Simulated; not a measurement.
# TiGe6Mo2: properties of a relaxed candidate, part 3 of 3

Aim: for this structure of TiGe6Mo2, see whether it has a gap, which orbitals make up the states near it and how charge is shared, tighten the relaxation and test it by its phonons.

DFT PBE, scalar-relativistic, plane waves, PAW. The steps go on from the part before.

## (4) Changing settings: ecutrho_ratio 12

Contents of input.yaml:

```yaml
crystal:
  lattice:
    - [-1.6716036718, 4.1995174999, 5.0281843499]
    - [1.6716036718, -4.1995174999, 5.0281843499]
    - [1.6716036718, 4.1995174999, -5.0281843499]
  atoms:
    - { symbol: Ti, position: [0.0, 0.0, 0.0] }
    - { symbol: Ge, position: [0.6616027818, 0.0, 0.6616027818] }
    - { symbol: Ge, position: [0.9919530174, 0.3303827048, 0.6615703126] }
    - { symbol: Ge, position: [0.3311876077, 0.6696172952, 0.6615703126] }
    - { symbol: Ge, position: [0.3383972182, 0.0, 0.3383972182] }
    - { symbol: Ge, position: [0.6688123923, 0.3303827048, 0.3384296874] }
    - { symbol: Ge, position: [0.0080469826, 0.6696172952, 0.3384296874] }
    - { symbol: Mo, position: [0.3334707407, 0.3334707407, 0.0] }
    - { symbol: Mo, position: [0.6665292593, 0.6665292593, 0.0] }
basis:
  ecutwfc: 420
  ecutrho_ratio: 12
kpoints:
  mp_grid: { grid: [12, 12, 12] }
hamiltonian:
  xc: pbe
scf:
  occupations: { method: fermi_dirac, width: 0.15 }
output:
  forces: true
  eigenvalues: true
  stress: true
```

The run is started by

```console
> dft run input.yaml --threads 4 --pin off --max-ram 8192MiB --backend cpu --events-out ev --progress --plain --runs-dir out
```

The program printed, cut to the lines that bear on the results:

```text
Warning: RAYON_NUM_THREADS=4 ignored (pool sized by the plan → 4); use --threads N
[...]
band count auto-derived: 76 (N_el = 124.0; filled up to band 62; 75 by the electrons, moments and atoms)
[...]
Pseudopotentials: kind: paw
Pseudopotential: Ti, paw, valence charge 12, recommended cutoff 420 eV (normal), Ti.paw
Pseudopotential: Ge, paw, valence charge 14, recommended cutoff 420 eV (normal), Ge.paw
[...]
  atom   5  Ge    -0.00000000     0.00036742     0.00000000
  atom   6  Ge    -0.00000000     0.00022310    -0.00040106
  atom   7  Ge    -0.00000000     0.00022310     0.00040106
  atom   8  Mo     0.00000000    -0.00000000    -0.00082889
[...]
--- Stress (GPa, compression-positive) ---
        0.000122      -0.000000      -0.000000
       -0.000000       0.008585      -0.000000
       -0.000000      -0.000000      -0.000289
  P = ⅓ Tr σ = 0.0028 GPa (0.028 kbar)
--- Band table (eV; the first three rows and the last of 280) ---
[...]
```

Wall time 53 s (4 threads of Arm Neoverse V1, shared host); peak memory 2.3 GiB.

| run | ending | energy change | pressure (GPa) | gap (eV) | force (eV/Å) | cycles | time |
| --- | --- | --- | --- | --- | --- | --- | --- |
| step 3 | converged | 0 | 0.0 | 0.00 | 0.00 | 37 | 5.5 min |
| variant | converged | 0.0 meV/atom | 0.0 | 0.00 | 0.00 | 7 | 53 s |

Changing the numerical grids leaves the energy as it was (0.0 meV/atom).

## (5) Phonons at the zone centre

Contents of input.yaml:

```yaml
crystal:
  lattice:
    - [-1.6716036718, 4.1995174999, 5.0281843499]
    - [1.6716036718, -4.1995174999, 5.0281843499]
    - [1.6716036718, 4.1995174999, -5.0281843499]
  atoms:
    - { symbol: Ti, position: [0.0, 0.0, 0.0] }
    - { symbol: Ge, position: [0.6616027818, 0.0, 0.6616027818] }
    - { symbol: Ge, position: [0.9919530174, 0.3303827048, 0.6615703126] }
    - { symbol: Ge, position: [0.3311876077, 0.6696172952, 0.6615703126] }
    - { symbol: Ge, position: [0.3383972182, 0.0, 0.3383972182] }
    - { symbol: Ge, position: [0.6688123923, 0.3303827048, 0.3384296874] }
    - { symbol: Ge, position: [0.0080469826, 0.6696172952, 0.3384296874] }
    - { symbol: Mo, position: [0.3334707407, 0.3334707407, 0.0] }
    - { symbol: Mo, position: [0.6665292593, 0.6665292593, 0.0] }
basis:
  ecutwfc: 420
kpoints:
  mp_grid: { grid: [12, 12, 12] }
hamiltonian:
  xc: pbe
scf:
  occupations: { method: fermi_dirac, width: 0.15 }
output:
  eigenvalues: true
phonons:
  method: dfpt
  eigenvectors: true
```

The run is started by

```console
> dft run input.yaml --threads 4 --pin off --max-ram 8192MiB --backend cpu --events-out ev --progress --plain --runs-dir out
```

The program printed:

```text
Warning: RAYON_NUM_THREADS=4 ignored (pool sized by the plan → 4); use --threads N
band count auto-derived: 76 (N_el = 124.0; filled up to band 62; 75 by the electrons, moments and atoms)
zone centre: on kpoints.mp_grid the ground state, and the responses unless they are solved on pairs of k-points, stand on 476 of the mesh's 1728 k-points, reduced under 2 symmetry operations, with k and −k counted as one. Each operation leaves every solved displacement unchanged or reverses it
[... 10 set-up lines as earlier in the session ...]
Crystal: 9 atoms, lattice volume = 141.190 Å³
Basis set: ecut = 420 eV, 2771 PW (Γ), exchange–correlation on 96×96×96 points (8 copies of the dense FFT grid, shifted against one another)
Bands: 76, of which v1, the nominal top of the filled ones, is band 62 counted from 1 (61 counted from 0)
[... 1 set-up line as earlier in the session ...]
k-points: 476 of 1728 (irreducible under 2 space group operations, time reversal used)
[... 10 set-up lines as earlier in the session ...]
SCF iter   1: F=—  HF=-38183.554317 eV  |F-HF|=—  |Δ(HF+E_count)|=         —  Δρ=4.97e-3  dr2=2.89e-2  ethr=1.77e-3  ⟨swp⟩=5.6  Hψ=120021  notcnv=0
preconditioner: auto → Kerker (q_TF=auto, 2.670 Å⁻¹)  [metal: Δε(μ)=0.003 eV  Ē_g=19.138 eV  σ=0.150 eV  W_gap=0.01  n_scr=50 (ndim 8)  ℏωp=31.3 eV  f_vac=0.000  D(μ)=3.31/eV (n_scr^D=24)]
SCF iter   2: F=—  HF=-38183.555328 eV  |F-HF|=—  |Δ(HF+E_count)|=   1.01e-3  Δρ=2.83e-3  dr2=1.08e-2  ethr=2.33e-5  ⟨swp⟩=2.0  Hψ=47492  notcnv=0
SCF iter   3: F=—  HF=-38183.554250 eV  |F-HF|=—  |Δ(HF+E_count)|=   1.08e-3  Δρ=3.82e-4  dr2=4.33e-4  ethr=8.74e-6  ⟨swp⟩=2.0  Hψ=42385  notcnv=0
SCF iter   4: F=—  HF=-38183.554183 eV  |F-HF|=—  |Δ(HF+E_count)|=   6.74e-5  Δρ=1.42e-4  dr2=3.13e-5  ethr=3.49e-7  ⟨swp⟩=2.0  Hψ=59992  notcnv=0
SCF iter   5: F=—  HF=-38183.554156 eV  |F-HF|=—  |Δ(HF+E_count)|=   2.68e-5  Δρ=6.68e-5  dr2=5.51e-6  ethr=2.52e-8  ⟨swp⟩=2.0  Hψ=60040  notcnv=0
SCF iter   6: F=—  HF=-38183.554149 eV  |F-HF|=—  |Δ(HF+E_count)|=   7.08e-6  Δρ=1.47e-5  dr2=3.27e-7  ethr=4.44e-9  ⟨swp⟩=2.0  Hψ=59127  notcnv=0
SCF iter   7: F=—  HF=-38183.554149 eV  |F-HF|=—  |Δ(HF+E_count)|=   1.63e-8  Δρ=3.31e-6  dr2=1.92e-8  ethr=2.64e-10  ⟨swp⟩=2.0  Hψ=44784  notcnv=0
SCF iter   8: F=—  HF=-38183.554149 eV  |F-HF|=—  |Δ(HF+E_count)|=  6.55e-10  Δρ=1.00e-6  dr2=1.63e-9  ethr=1.55e-11  ⟨swp⟩=2.0  Hψ=59399  notcnv=0
SCF iter   9: F=—  HF=-38183.554149 eV  |F-HF|=—  |Δ(HF+E_count)|=  1.02e-10  Δρ=5.06e-7  dr2=3.16e-10  ethr=1.31e-12  ⟨swp⟩=2.0  Hψ=60208  notcnv=0
SCF iter  10: F=—  HF=-38183.554149 eV  |F-HF|=—  |Δ(HF+E_count)|=  3.64e-10  Δρ=1.73e-7  dr2=4.43e-11  ethr=1.00e-12  ⟨swp⟩=2.0  Hψ=51354  notcnv=0
SCF iter  11: F=-38183.554149 eV  HF=-38183.554149 eV  |F-HF|=0.00e0  |Δ(HF+E_count)|=    0.00e0  Δρ=3.35e-8  dr2=1.93e-12  ethr=1.00e-12  ⟨swp⟩=5.1  Hψ=137618  notcnv=0
the search or the solves at the SCF's close seem to have found levels that the self-consistency loop had missed (the run counts 1). By its estimate they hold under 1e-12 electrons; where the run keeps them, the occupations were computed again with them
SCF 1 converged in 11 iterations: F = -38183.554149 eV  dr2 = 1.93e-12
DFPT response loops at Γ: preconditioner auto → Kerker (q_TF=auto, 2.670 Å⁻¹) (partly filled bands, converged f_vac=0.000); β = 1.00, the filter's whole step (`scf.mixing.beta` (0.50) is not read by the response loops under this deck's `scf.mixing.preconditioner`; to damp them name `kerker` or `kerker_dos`, under which they read `scf.mixing.beta`, and type it under 1.00, their step now; both keys bind the ground state too); Broyden in place of MSR1
the response loops of the zone centre start from zero, take more passes and end by a threshold: the memory limit or budget leaves too little room for the subspace of the ground state's own states beside the solves, or none could be made (phonons.method)
```

It took 46 min on 4 threads of Arm Neoverse V1, shared host.

It was stopped at the time limit.

## (6) Results

The summary covers parts 1 to 3.

| quantity | value |
| --- | --- |
| gap | none (metal) |
| states at the Fermi level | 3.42 per eV per cell |
| Bader charges | Ti +1.18, Ge -0.33 to -0.23, Mo +0.30 e |

It comes out metallic. Of the projected weight within 0.25 eV of the Fermi level, the largest part is Mo 4d (42 %) and Ti 3d (31 %). Bader charges reach 1.2 e, so charge transfer in this metal is strong.
